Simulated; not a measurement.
# WNH+ (quartet): from Hartree-Fock to the top rungs at a displaced geometry (v1), def2-SVP

How much of the correlation energy of WNH+ (quartet) does each wave-function method recover here?

The runs use an electronic-structure code, Gaussian basis; def2-SVP, core rule «outside noble gas», up to 5 orbitals frozen.

Plan: UHF; CCSD(T) on ROHF; CCSD(T) on UHF; CISD; CCSDT(Q) on ROHF; CCSDT(Q) on UHF.

13 further runs of the same task are left out: 6 that didn't finish, 7 set aside as unsound or not needed.

## 1. The system

The geometry is a PBE0/def2-TZVP stationary point (not a proven minimum) with its atoms shifted at random (size 0.040 Å). No spin-orbit coupling is included. Elements past krypton take def2 core potentials.

3 atoms, charge 1, spin multiplicity 4.

Atoms are counted from 1 here; the program's logs count them from 0.

Bond lengths: W1–N2 1.692 Å, N2–H3 1.063 Å. Angles: W1–N2–H3 175.4°.

In the tables R marks a restricted open-shell determinant and U an unrestricted one; energies count from the table's Hartree-Fock row.

## 2. UHF

File in.yaml:

```yaml
crystal:
  periodic: [false, false, false]
  atoms:
    - {symbol: W, position_ang: [-0.015433, -0.009008, 1.481698]}
    - {symbol: N, position_ang: [-0.016266, -0.025151, -0.210475]}
    - {symbol: H, position_ang: [0.031698, 0.034159, -1.271223]}
basis:
  gaussian: {orbitals: def2-SVP}
total_charge: 1
magnetization: {spin_polarized: true, initial_magnetization: 3}
hamiltonian: {xc: hf}
output: {orbitals: {seedname: orbitals}}
```

Launch:

```
dft run in.yaml --threads 1 --pin off --events-out ev --progress --plain --max-ram 2393MiB
```

The log of the run:

```text
Functional definition: HF
  name "HF"
  cite "Fock, Z. Phys. 61, 126 (1930) doi:10.1007/BF01340294"
  parent pbe
  exchange = exact_x
  correlation = 0
512 factors; integrals over basis functions are off by at most 9.7e-4 eV
mean field evaluation 1: about -3284.2974 eV, gradient 4.9e1 eV
mean field evaluation 2: about -3284.3056 eV, gradient 4.9e1 eV
mean field evaluation 4: about -3294.2719 eV, gradient 5.3e0 eV
mean field evaluation 8: about -3294.7397 eV, gradient 1.5e0 eV
mean field evaluation 16: about -3295.1142 eV, gradient 1.2e-4 eV
mean field evaluation 32: about -3237.6996 eV, gradient 6.4e2 eV
mean field evaluation 64: about -3295.1142 eV, gradient 1.7e-5 eV
mean field evaluation 96: about -3289.8222 eV, gradient 7.1e-1 eV
mean field evaluation 128: about -3286.8497 eV, gradient 2.7e1 eV
mean field evaluation 160: about -3293.7734 eV, gradient 5.5e0 eV
mean field evaluation 192: about -3290.1704 eV, gradient 1.6e1 eV
mean field evaluation 224: about -3290.4686 eV, gradient 7.1e-1 eV
mean field evaluation 256: about -3290.1174 eV, gradient 2.3e0 eV
mean field evaluation 288: about -3293.4600 eV, gradient 4.7e0 eV
mean field evaluation 320: about -3291.8057 eV, gradient 6.9e0 eV
mean field -3295.11420466 eV, -121.0932135126 hartree, gradient 2.5e-5 eV, S^2 4.390012; 7 other end points of the search recorded, 0 dependent functions left out
reference -3295.11420466 eV, -121.0932135126 hartree; 12, 9 occupied and 39, 42 virtual orbitals, 512 factors
Total energy: -3295.11420466 eV, -121.0932135126 hartree
```

It took 1.3 s on 1 thread of Intel Xeon 6975P-C, shared host.

From the report: ⟨S²⟩ of the determinant 4.390 (pure quartet: 3.75). The determinant is far from a pure spin state, so its energy mixes those of several spin states (harmless only where they are near-degenerate, as at dissociation).

## 3. CCSD(T) on ROHF

in.yaml: that of step 2 with these lines changed.

```diff
@@ -9,4 +9,3 @@
 total_charge: 1
-magnetization: {spin_polarized: true, initial_magnetization: 3}
-hamiltonian: {xc: hf}
-output: {orbitals: {seedname: orbitals}}
+magnetization: {spin_polarized: false, initial_magnetization: 3}
+correlation: {method: ccsd_t, electrons: outside_noble_gas}
```

The command is unchanged.

The log of the run (excerpt; [...] marks lines left out):

```text
Functional definition: HF
  name "HF"
  cite "Fock, Z. Phys. 61, 126 (1930) doi:10.1007/BF01340294"
  parent pbe
[...]
512 factors; integrals over basis functions are off by at most 9.7e-4 eV
[...]
mean field -3294.35543681 eV, -121.0653293083 hartree, gradient 2.7e-6 eV, S^2 3.750000; 10 other end points of the search recorded, 0 dependent functions left out
[...]
determinant -3294.35543681 eV, -121.0653293083 hartree, with singles and doubles -3302.45684864 eV, -121.3630507019 hartree
determinant -3292.14792545 eV, -120.9842047623 hartree, with singles and doubles -3299.86335689 eV, -121.2677416379 hartree
determinant -3292.13640515 eV, -120.9837813991 hartree, with singles and doubles -3299.84979236 eV, -121.2672431506 hartree
determinant -3292.13387839 eV, -120.9836885424 hartree, with singles and doubles -3299.83752184 eV, -121.2667922175 hartree
[...]
determinant -3291.85521117 eV, -120.9734477111 hartree, with singles and doubles -3299.49200761 eV, -121.2540948038 hartree
determinant -3291.84252262 eV, -120.9729814152 hartree, with singles and doubles -3299.47932726 eV, -121.2536288095 hartree
determinant -3290.79896476 eV, -120.9346313713 hartree, with singles and doubles -3297.83899713 eV, -121.1933477888 hartree
unrestricted determinant -3295.11420466 eV, -121.0932135126 hartree, S^2 4.3900
5 core orbitals not correlated: weight in the atoms' cores, before any rotation towards them, 0.987 or more for the frozen orbitals, at most 0.007 for the correlated occupied ones
reference -3294.35543681 eV, -121.0653293083 hartree; 7, 4 occupied and 39, 42 virtual orbitals, 512 factors
second order -8.25786215 eV of doubles, -0.03938745 eV of singles
cycle   1  -8.09958508 eV  change    1.8e-3 eV  update   2.5e-3
[...]
cycle   9  -8.10275222 eV  change    1.3e-5 eV  update   9.1e-6
perturbative correction -0.47205735 eV, -0.0173477878 hartree
Total energy: -3302.93024638 eV, -121.3804477480 hartree
```

It took 5.5 s on 1 thread of Intel Xeon 6975P-C, shared host.

From the report: correlation -8.5748 eV; T1 0.045; largest double amplitude 0.07.

## 4. CCSD(T) on UHF

in.yaml: that of step 3 with these lines changed.

```diff
@@ -9,3 +9,3 @@
 total_charge: 1
-magnetization: {spin_polarized: false, initial_magnetization: 3}
+magnetization: {spin_polarized: true, initial_magnetization: 3}
 correlation: {method: ccsd_t, electrons: outside_noble_gas}
```

Launched as before.

The log of the run (excerpt; [...] marks lines left out):

```text
Functional definition: HF
  name "HF"
  cite "Fock, Z. Phys. 61, 126 (1930) doi:10.1007/BF01340294"
  parent pbe
[...]
512 factors; integrals over basis functions are off by at most 9.7e-4 eV
[...]
mean field -3295.11420466 eV, -121.0932135126 hartree, gradient 1.8e-6 eV, S^2 4.390011; 12 other end points of the search recorded, 0 dependent functions left out
determinant -3295.11420466 eV, -121.0932135126 hartree, with singles and doubles -3302.55944653 eV, -121.3668211049 hartree
determinant -3292.67528319 eV, -121.0035848017 hartree, with singles and doubles -3299.93733405 eV, -121.2704602484 hartree
determinant -3292.66378674 eV, -121.0031623152 hartree, with singles and doubles -3299.92388596 eV, -121.2699660404 hartree
5 core orbitals not correlated: weight in the atoms' cores, before any rotation towards them, 0.981 or more for the frozen orbitals, at most 0.012 for the correlated occupied ones
reference -3295.11420466 eV, -121.0932135126 hartree; 7, 4 occupied and 39, 42 virtual orbitals, 512 factors
second order -6.68870553 eV of doubles, -0.00000000 eV of singles
cycle   1  -7.45049518 eV  change   -5.3e-3 eV  update   3.9e-3
[...]
cycle  11  -7.45919122 eV  change   -4.3e-6 eV  update   1.4e-6
perturbative correction -0.35678128 eV, -0.0131114703 hartree
Total energy: -3302.93017717 eV, -121.3804452044 hartree
```

Wall time 3.7 s (1 thread of Intel Xeon 6975P-C, shared host).

From the report: ⟨S²⟩ of the determinant 4.390 (pure quartet: 3.75); correlation -7.8160 eV; T1 0.071; largest double amplitude 0.08. The determinant is far from a pure spin state, so its energy mixes those of several spin states (harmless only where they are near-degenerate, as at dissociation).

## 5. CISD

in.yaml: that of step 4 with these lines changed.

```diff
@@ -9,3 +9,3 @@
 total_charge: 1
-magnetization: {spin_polarized: true, initial_magnetization: 3}
-correlation: {method: ccsd_t, electrons: outside_noble_gas}
+magnetization: {spin_polarized: false, initial_magnetization: 3}
+correlation: {active_space: {ras: {orbitals: [4, 3, 39], electrons: 11, max_holes: 2, max_particles: 2}, fixed_orbitals: true}}
```

Launched as before.

The log of the run:

```text
Functional definition: HF
  name "HF"
  cite "Fock, Z. Phys. 61, 126 (1930) doi:10.1007/BF01340294"
  parent pbe
  exchange = exact_x
  correlation = 0
512 factors; integrals over basis functions are off by at most 9.7e-4 eV
mean field evaluation 1: about -3283.9603 eV, gradient 6.9e1 eV
mean field evaluation 2: about -3283.9681 eV, gradient 6.9e1 eV
mean field evaluation 4: about -3294.1957 eV, gradient 6.5e0 eV
mean field evaluation 8: about -3294.3551 eV, gradient 2.3e-1 eV
mean field evaluation 16: about -3293.8222 eV, gradient 9.5e0 eV
mean field evaluation 32: about -3290.9584 eV, gradient 1.6e0 eV
mean field evaluation 64: about -3289.0714 eV, gradient 2.3e0 eV
mean field -3294.35543681 eV, -121.0653293083 hartree, gradient 2.7e-6 eV, S^2 3.750000; 4 other end points of the search recorded, 0 dependent functions left out
reference -3294.35543681 eV, -121.0653293083 hartree; 12, 9 occupied and 39, 42 virtual orbitals, 512 factors
state -3301.75130117 eV, -121.3371223105 hartree
Total energy: -3301.75130117 eV, -121.3371223105 hartree
```

Run time: 15 s. Hardware: 1 thread of Intel Xeon 6975P-C, shared host.

From the report: 163,232 determinants.

## 6. CCSDT(Q) on ROHF

in.yaml: that of step 5 with these lines changed.

```diff
@@ -10,2 +10,2 @@
 magnetization: {spin_polarized: false, initial_magnetization: 3}
-correlation: {active_space: {ras: {orbitals: [4, 3, 39], electrons: 11, max_holes: 2, max_particles: 2}, fixed_orbitals: true}}
+correlation: {method: ccsdt_q, electrons: outside_noble_gas}
```

Same command.

The log of the run (excerpt; [...] marks lines left out):

```text
Functional definition: HF
  name "HF"
  cite "Fock, Z. Phys. 61, 126 (1930) doi:10.1007/BF01340294"
  parent pbe
[...]
929 factors; integrals over basis functions are off by at most 1.7e-7 eV
[...]
mean field -3294.35553090 eV, -121.0653327661 hartree, gradient 2.6e-6 eV, S^2 3.750000; 10 other end points of the search recorded, 0 dependent functions left out
[...]
determinant -3294.35553090 eV, -121.0653327661 hartree, with singles and doubles -3302.45692031 eV, -121.3630533357 hartree
determinant -3292.14802481 eV, -120.9842084136 hartree, with singles and doubles -3299.86343898 eV, -121.2677446547 hartree
determinant -3292.13650454 eV, -120.9837850517 hartree, with singles and doubles -3299.84987395 eV, -121.2672461492 hartree
determinant -3292.13397548 eV, -120.9836921102 hartree, with singles and doubles -3299.83760290 eV, -121.2667951965 hartree
[...]
determinant -3291.85530883 eV, -120.9734512999 hartree, with singles and doubles -3299.49209174 eV, -121.2540978954 hartree
determinant -3291.84262023 eV, -120.9729850025 hartree, with singles and doubles -3299.47941026 eV, -121.2536318595 hartree
determinant -3290.79905934 eV, -120.9346348472 hartree, with singles and doubles -3297.83908839 eV, -121.1933511428 hartree
unrestricted determinant -3295.11428929 eV, -121.0932166227 hartree, S^2 4.3900
5 core orbitals not correlated: weight in the atoms' cores, before any rotation towards them, 0.987 or more for the frozen orbitals, at most 0.007 for the correlated occupied ones
reference -3294.35553090 eV, -121.0653327661 hartree; 7, 4 occupied and 39, 42 virtual orbitals, 929 factors
second order -8.25786434 eV of doubles, -0.03938671 eV of singles
cycle   1  -7.35090517 eV  change    9.5e-1 eV  update   2.0e-1
[...]
cycle  24  -8.57797122 eV  change    4.9e-7 eV  update   5.1e-7
perturbative correction -0.01474613 eV, -0.0005419103 hartree
Total energy: -3302.94824825 eV, -121.3811093043 hartree
```

It took 34 s on 1 thread of Intel Xeon 6975P-C, shared host; peak memory 0.6 GiB.

From the report: correlation -8.5927 eV; T1 0.042; largest double amplitude 0.07.

## 7. CCSDT(Q) on UHF

in.yaml: that of step 6 with these lines changed.

```diff
@@ -9,3 +9,3 @@
 total_charge: 1
-magnetization: {spin_polarized: false, initial_magnetization: 3}
+magnetization: {spin_polarized: true, initial_magnetization: 3}
 correlation: {method: ccsdt_q, electrons: outside_noble_gas}
```

Same command.

The log of the run (excerpt; [...] marks lines left out):

```text
Functional definition: HF
  name "HF"
  cite "Fock, Z. Phys. 61, 126 (1930) doi:10.1007/BF01340294"
  parent pbe
[...]
929 factors; integrals over basis functions are off by at most 1.7e-7 eV
[...]
mean field -3295.11428929 eV, -121.0932166227 hartree, gradient 1.3e-6 eV, S^2 4.390007; 12 other end points of the search recorded, 0 dependent functions left out
determinant -3295.11428929 eV, -121.0932166227 hartree, with singles and doubles -3302.55951825 eV, -121.3668237403 hartree
determinant -3292.67537470 eV, -121.0035881646 hartree, with singles and doubles -3299.93741387 eV, -121.2704631817 hartree
determinant -3292.66387999 eV, -121.0031657419 hartree, with singles and doubles -3299.92396578 eV, -121.2699689737 hartree
5 core orbitals not correlated: weight in the atoms' cores, before any rotation towards them, 0.981 or more for the frozen orbitals, at most 0.012 for the correlated occupied ones
reference -3295.11428929 eV, -121.0932166227 hartree; 7, 4 occupied and 39, 42 virtual orbitals, 929 factors
second order -6.68870796 eV of doubles, -0.00000000 eV of singles
cycle   1  -6.60988439 eV  change    7.9e-2 eV  update   1.4e-1
[...]
cycle  25  -7.89606250 eV  change    1.1e-7 eV  update   4.2e-7
perturbative correction -0.04731196 eV, -0.0017386824 hartree
Total energy: -3303.05766375 eV, -121.3851302498 hartree
```

Run time: 29 s. Hardware: 1 thread of Intel Xeon 6975P-C, shared host; peak memory 0.5 GiB.

From the report: ⟨S²⟩ of the determinant 4.390 (pure quartet: 3.75); correlation -7.9434 eV; T1 0.078; largest double amplitude 0.09. The determinant is far from a pure spin state, so its energy mixes those of several spin states (harmless only where they are near-degenerate, as at dissociation).

## 8. All levels against the top one

No level here is safe as a reference; RCCSDT(Q) serves as a yardstick only. Rows without a time come out of other runs: HF, MP2 and CCSD of CCSD(T), CCSDT of CCSDT(Q).

Differences are taken before rounding.

| method | energy from the lowest RHF (kcal/mol) | from RCCSDT(Q) (kcal/mol) | time |
| --- | --- | --- | --- |
| RHF | 0.00 | +198.15 |  |
| UHF | -17.50 | +180.66 |  |
| RMP2 | -191.34 | +6.82 |  |
| UMP2 | -171.74 | +26.41 |  |
| RCCSD | -186.85 | +11.30 |  |
| UCCSD | -189.51 | +8.64 |  |
| RCCSD(T) | -197.74 | +0.42 | 5.5 s |
| UCCSD(T) | -197.74 | +0.42 | 3.7 s |
| RCCSDT | -197.81 | +0.34 |  |
| UCCSDT | -199.59 | -1.43 |  |
| RCCSDT(Q) | -198.15 | 0 | 34 s |
| UCCSDT(Q) | -200.68 | -2.52 | 29 s |

Not comparable, so not listed: CISD (they don't share determinant, frozen orbitals or solution with the rows shown, or repeat one).

## 9. What came out

| quantity | value |
| --- | --- |
| RCCSDT(Q) below the RHF energy | -8.5928 eV |
| RMP2 from RCCSDT(Q) | +6.82 kcal/mol |
| UMP2 from RCCSDT(Q) | +26.41 kcal/mol |
| RCCSD from RCCSDT(Q) | +11.30 kcal/mol |
| RCCSD(T) from RCCSDT(Q) | +0.42 kcal/mol |
| UCCSD(T) from RCCSDT(Q) | +0.42 kcal/mol |
| UCCSDT(Q) from RCCSDT(Q) | -2.52 kcal/mol |
| T1 diagnostic | 0.045 |

**Reading.** RCCSD(T) lands +0.42 kcal/mol from the yardstick (0.2 % of the correlation energy). Warnings: spin contamination; large T1 diagnostic.
